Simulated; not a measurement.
# Na2BrCl: single points about a listed cell, part 2 of 2

How do energy, forces, pressure and gap of Na2BrCl change under further strains and shifts, swapped elements, distortions that keep the symmetry, other functionals? Each case is one self-consistent run.

DFT PBEsol, scalar-relativistic, plane waves, PAW. Earlier steps stand in the parts before.

### Step 3. One element swapped, cell strained: Cl → I, first probe

Against the listed cell: I takes all sites of Cl, and lengths are scaled by 1.040 as a first guess of the size; strain xx, yy, zz, yz, xz, xy = +5.5, +5.5, -3.5, +0.0, +0.0, +0.0 %; atoms moved by 0.06 Å root mean square, at most 0.08 Å.

input.yaml

```yaml
crystal:
  lattice:
    - [2.2331070213, 1.2892849398, 6.6793648259]
    - [-2.2331070213, 1.2892849398, 6.6793648259]
    - [0.0, -2.5785698798, 6.6793648259]
  atoms:
    - { symbol: Na, position: [0.2584410385, 0.2584410385, 0.2584410385] }
    - { symbol: Na, position: [0.7415589615, 0.7415589615, 0.7415589615] }
    - { symbol: Br, position: [0.5, 0.5, 0.5] }
    - { symbol: I, position: [0.0, 0.0, 0.0] }
basis:
  ecutwfc: 420
kpoints:
  mp_grid: { grid: [6, 6, 6] }
hamiltonian:
  xc: pbesol
scf:
  occupations: { method: gaussian, width: 0.1 }
output:
  forces: true
  stress: true
  eigenvalues: true
```

Command:

```console
$ dft run input.yaml --threads 1 --pin off --max-ram 1331MiB --backend cpu --events-out ev --progress --plain --runs-dir out
```

The log of the run (excerpt; [...] marks lines left out):

```text
Warning: RAYON_NUM_THREADS=1 ignored (pool sized by the plan → 1); use --threads N
[...]
Pseudopotentials: kind: paw
Pseudopotential: Na, paw, valence charge 9, recommended cutoff 420 eV (normal), Na.paw
Pseudopotential: Br, paw, valence charge 7, recommended cutoff 420 eV (normal), Br.paw
Pseudopotential: I, paw, valence charge 17, recommended cutoff 420 eV (normal), I.paw
Functional definition: PBEsol
[...]
Crystal: 4 atoms, lattice volume = 115.384 Å³
Basis set: ecut = 420 eV, 2243 PW (Γ), FFT grids on a1−a3, a2−a3, a3, exchange–correlation on 60×60×96 points (8 copies of the dense FFT grid, shifted against one another)
Bands: 26, of which v1, the nominal top of the filled ones, is band 21 counted from 1 (20 counted from 0)
Symmetry: 12 space group operations
Space group: R-3m (ITA 166), of the structure as read, at distance tolerance 4.9e-5 Å
k-points: 32 of 216
[...]
SCF iter   1: F=—  HF=-13125.842043 eV  |F-HF|=—  |Δ(HF+E_count)|=         —  Δρ=1.97e-3  dr2=2.21e-3  ethr=1.77e-3  ⟨swp⟩=7.2  Hψ=3916  notcnv=0
[...]
SCF iter   6: F=-13125.839199 eV  HF=-13125.839199 eV  |F-HF|=5.15e-8  |Δ(HF+E_count)|=   7.96e-7  Δρ=8.53e-6  dr2=8.80e-8  ethr=2.38e-10  ⟨swp⟩=6.1  Hψ=4331  notcnv=0
[...]
SCF converged after 6 iterations
Free energy (F): -13125.839199 eV
[...]
E sigma→0 (E₀):  -13125.839199 eV
Fermi energy:    4.723123 eV
[...]
--- Forces (eV/Å), atoms counted from 1 ---
  atom   1  Na     0.00000000     0.00000000    -0.81869707
  atom   2  Na     0.00000000    -0.00000000     0.81869707
  atom   3  Br    -0.00000000     0.00000000     0.00000000
  atom   4  I      0.00000000     0.00000000     0.00000000
[...]
--- Stress (GPa, compression-positive) ---
        1.072949       0.000000       0.000000
        0.000000       1.072949      -0.000000
        0.000000      -0.000000       1.227463
  P = ⅓ Tr σ = 1.1245 GPa (11.245 kbar)
--- Band table (eV; the first three rows and the last of 32) ---
[... band rows left out ...]
[...]
```

It took 6.7 s on 1 thread of an Arm CPU, shared host; peak memory 0.37 GiB.

### Step 4. Substitution of an element, cell strained: Cl → I

input.yaml, as its differences from that of step 3:

```diff
@@ -17,3 +17,3 @@
 scf:
-  occupations: { method: gaussian, width: 0.1 }
+  occupations: { method: gaussian, width: 0.02 }
 output:
@@ -22 +22,2 @@
   eigenvalues: true
+  populations: true
```

Command:

```console
$ dft run input.yaml --threads 1 --pin off --max-ram 1331MiB --backend cpu --events-out ev --progress --plain --runs-dir out
```

The log of the run (excerpt; [...] marks lines left out):

```text
Warning: RAYON_NUM_THREADS=1 ignored (pool sized by the plan → 1); use --threads N
[...]
[... 5 set-up lines as earlier in the session ...]
[...]
Crystal: 4 atoms, lattice volume = 115.384 Å³
Basis set: ecut = 420 eV, 2243 PW (Γ), FFT grids on a1−a3, a2−a3, a3, exchange–correlation on 60×60×96 points (8 copies of the dense FFT grid, shifted against one another)
Bands: 26, of which v1, the nominal top of the filled ones, is band 21 counted from 1 (20 counted from 0)
[... 2 set-up lines as earlier in the session ...]
k-points: 32 of 216
[...]
SCF converged after 6 iterations
Free energy (F): -13125.839199 eV
[...]
E sigma→0 (E₀):  -13125.839199 eV
Fermi energy:    4.723122 eV
[...]
--- Forces (eV/Å), atoms counted from 1 ---
  atom   1  Na     0.00000000     0.00000000    -0.81869716
  atom   2  Na     0.00000000    -0.00000000     0.81869716
  atom   3  Br     0.00000000     0.00000000     0.00000000
  atom   4  I     -0.00000000     0.00000000     0.00000000
[...]
--- Stress (GPa, compression-positive) ---
        1.072948       0.000000       0.000000
        0.000000       1.072948      -0.000000
        0.000000      -0.000000       1.227462
  P = ⅓ Tr σ = 1.1245 GPa (11.245 kbar)
--- Band table (eV; the first three rows and the last of 32) ---
[... band rows left out ...]
[...]
--- Löwdin populations: 4 sites ---
  site symbol       q [e]
     0     Na      8.3650
     1     Na      8.3650
     2     Br      7.6259
     3      I     17.5555
  spilling = 0.002110 (of n_electrons = 42.000000)
```

It took 9.2 s on 1 thread of an Arm CPU, shared host; peak memory 0.36 GiB.

By site:

```csv
atom,Löwdin electrons
Na1,8.36
Na2,8.36
Br3,7.63
I4,17.56
```

### Step 5. Another functional, on a distorted cell: r2SCAN

Against the listed cell: strain xx, yy, zz, yz, xz, xy = +1.8, +1.8, +0.3, +0.0, +0.0, +0.0 %; atoms moved by 0.15 Å root mean square, at most 0.21 Å.

input.yaml

```yaml
crystal:
  lattice:
    - [2.072795057, 1.1967287841, 6.6784910021]
    - [-2.072795057, 1.1967287841, 6.6784910021]
    - [0.0, -2.3934575682, 6.6784910021]
  atoms:
    - { symbol: Na, position: [0.2435727286, 0.2435727286, 0.2435727286] }
    - { symbol: Na, position: [0.7564272714, 0.7564272714, 0.7564272714] }
    - { symbol: Br, position: [0.5, 0.5, 0.5] }
    - { symbol: Cl, position: [0.0, 0.0, 0.0] }
basis:
  ecutwfc: 500
kpoints:
  mp_grid: { grid: [9, 9, 9] }
hamiltonian:
  xc: r2scan
scf:
  occupations: { method: gaussian, width: 0.02 }
output:
  forces: true
  stress: true
  eigenvalues: true
```

Command:

```console
$ dft run input.yaml --threads 1 --pin off --max-ram 1331MiB --backend cpu --events-out ev --progress --plain --runs-dir out
```

The log of the run (excerpt; [...] marks lines left out):

```text
Warning: RAYON_NUM_THREADS=1 ignored (pool sized by the plan → 1); use --threads N
[...]
[... 1 set-up line as earlier in the session ...]
Pseudopotential: Na, paw, valence charge 9, recommended cutoff 500 eV (meta_gga), Na.paw
Pseudopotential: Br, paw, valence charge 7, recommended cutoff 500 eV (meta_gga), Br.paw
Pseudopotential: Cl, paw, valence charge 7, recommended cutoff 500 eV (meta_gga), Cl.paw
Functional definition: r2SCAN
[...]
Crystal: 4 atoms, lattice volume = 99.399 Å³
Basis set: ecut = 500 eV, 2491 PW (Γ), FFT grids on a1−a3, a2−a3, a3, exchange–correlation on 128×128×216 points (64 copies of the dense FFT grid, shifted against one another)
Bands: 20, of which v1, the nominal top of the filled ones, is band 16 counted from 1 (15 counted from 0)
[... 1 set-up line as earlier in the session ...]
Space group: R-3m (ITA 166), of the structure as read, at distance tolerance 4.6e-5 Å
k-points: 85 of 729
[...]
SCF converged after 6 iterations
Free energy (F): -6861.225016 eV
[...]
E sigma→0 (E₀):  -6861.225016 eV
Fermi energy:    3.476282 eV
[...]
--- Forces (eV/Å), atoms counted from 1 ---
  atom   1  Na    -0.00000000     0.00000000     0.73684956
  atom   2  Na     0.00000000    -0.00000000    -0.73684956
  atom   3  Br     0.00000000     0.00000000     0.00000000
  atom   4  Cl    -0.00000000     0.00000000     0.00000000
[...]
--- Stress (GPa, compression-positive) ---
       -0.014925       0.000000       0.000000
        0.000000      -0.014925       0.000000
        0.000000       0.000000      -0.342686
  P = ⅓ Tr σ = -0.1242 GPa (-1.242 kbar)
--- Band table (eV; the first three rows and the last of 85) ---
  k-point 0: bands = ["-50.7401", "-50.7395", "-21.1703", "-21.1502", "-21.1502", "-21.1484", "-21.1484", "-21.1478", "-12.6231", "-11.9308", "-1.1903", "0.3512", "0.3512", "0.8269", "0.8586", "0.8586", "6.0939", "8.0319", "11.1703", "11.1703"]
[...]
```

Wall time 28 s (1 thread of an Arm CPU, shared host); peak memory 0.68 GiB.

### Step 6. A distortion that keeps the symmetry

Against the listed cell: strain xx, yy, zz, yz, xz, xy = +0.4, +0.4, -5.6, +0.0, +0.0, +0.0 %; atoms moved by 0.06 Å root mean square, at most 0.08 Å.

input.yaml

```yaml
crystal:
  lattice:
    - [2.0439649507, 1.1800837144, 6.2845967907]
    - [-2.0439649507, 1.1800837144, 6.2845967907]
    - [0.0, -2.360167429, 6.2845967907]
  atoms:
    - { symbol: Na, position: [0.2499448615, 0.2499448615, 0.2499448615] }
    - { symbol: Na, position: [0.7500551385, 0.7500551385, 0.7500551385] }
    - { symbol: Br, position: [0.5, 0.5, 0.5] }
    - { symbol: Cl, position: [0.0, 0.0, 0.0] }
basis:
  ecutwfc: 420
kpoints:
  mp_grid: { grid: [9, 9, 9] }
hamiltonian:
  xc: pbesol
scf:
  occupations: { method: gaussian, width: 0.02 }
output:
  forces: true
  stress: true
  eigenvalues: true
```

Command:

```console
$ dft run input.yaml --threads 1 --pin off --max-ram 1331MiB --backend cpu --events-out ev --progress --plain --runs-dir out
```

The log of the run (excerpt; [...] marks lines left out):

```text
Warning: RAYON_NUM_THREADS=1 ignored (pool sized by the plan → 1); use --threads N
[...]
[... 5 set-up lines as earlier in the session ...]
[...]
Crystal: 4 atoms, lattice volume = 90.953 Å³
Basis set: ecut = 420 eV, 1785 PW (Γ), FFT grids on a1−a3, a2−a3, a3, exchange–correlation on 60×60×90 points (8 copies of the dense FFT grid, shifted against one another)
Bands: 20, of which v1, the nominal top of the filled ones, is band 16 counted from 1 (15 counted from 0)
[... 1 set-up line as earlier in the session ...]
Space group: R-3m (ITA 166), of the structure as read, at distance tolerance 4.5e-5 Å
k-points: 85 of 729
[...]
SCF iter   7: F=-6755.671371 eV  HF=-6755.671371 eV  |F-HF|=8.39e-9  |Δ(HF+E_count)|=   1.16e-7  Δρ=3.07e-6  dr2=1.39e-8  ethr=3.13e-10  ⟨swp⟩=6.1  Hψ=7396  notcnv=0
[...]
SCF converged after 7 iterations
Free energy (F): -6755.671371 eV
[...]
E sigma→0 (E₀):  -6755.671371 eV
Fermi energy:    4.236640 eV
[...]
--- Forces (eV/Å), atoms counted from 1 ---
  atom   1  Na    -0.00000000    -0.00000000     0.33669712
  atom   2  Na     0.00000000     0.00000000    -0.33669712
  atom   3  Br     0.00000000     0.00000000    -0.00000000
  atom   4  Cl    -0.00000000     0.00000000    -0.00000000
[...]
--- Stress (GPa, compression-positive) ---
        1.175606       0.000000       0.000000
        0.000000       1.175606      -0.000000
        0.000000      -0.000000       2.265987
  P = ⅓ Tr σ = 1.5391 GPa (15.391 kbar)
--- Band table (eV; the first three rows and the last of 85) ---
  k-point 0: bands = ["-47.0453", "-47.0443", "-19.1651", "-19.1313", "-19.1286", "-19.1286", "-19.1256", "-19.1256", "-11.0972", "-10.6445", "-0.4055", "1.2881", "1.2881", "1.8312", "1.8312", "1.9717", "6.5015", "8.2715", "11.6183", "11.6183"]
[...]
```

Wall time 9.1 s (1 thread of an Arm CPU, shared host); peak memory 0.4 GiB.

### Step 7. All points side by side

What follows sums up all 2 parts.

```
step                                               case  energy (meV/atom)  pressure (GPa)  largest force (eV/Å)  gap on the mesh (eV)
   2               a distortion that keeps the symmetry               +0.0            -0.9                  0.71                  3.14
   4  substitution of an element, cell strained: Cl → I                n/a             1.1                  0.82                  3.62
   5    another functional, on a distorted cell: r2SCAN                n/a            -0.1                  0.74                  5.24
   6               a distortion that keeps the symmetry              -29.4             1.5                  0.34                  4.53
```

Energies are counted from step 2, with the smearing taken to zero. Other atoms or functionals have another zero of energy (n/a). 

**Reading.** Among the distorted cells of the listed formula and level the largest force, 0.71 eV/Å, comes in step 2, shared by 2 atoms. Among the distorted cells of the listed formula and level the gap runs from 3.14 eV to 4.53 eV. Spin-orbit coupling is left out, which matters for the bands of I.

The gaps are Kohn-Sham values of a semilocal functional, not quasiparticle or optical gaps. Such gaps usually fall short of the measured ones; spin-orbit coupling, left out here, narrows gaps with I, so the two errors partly cancel.
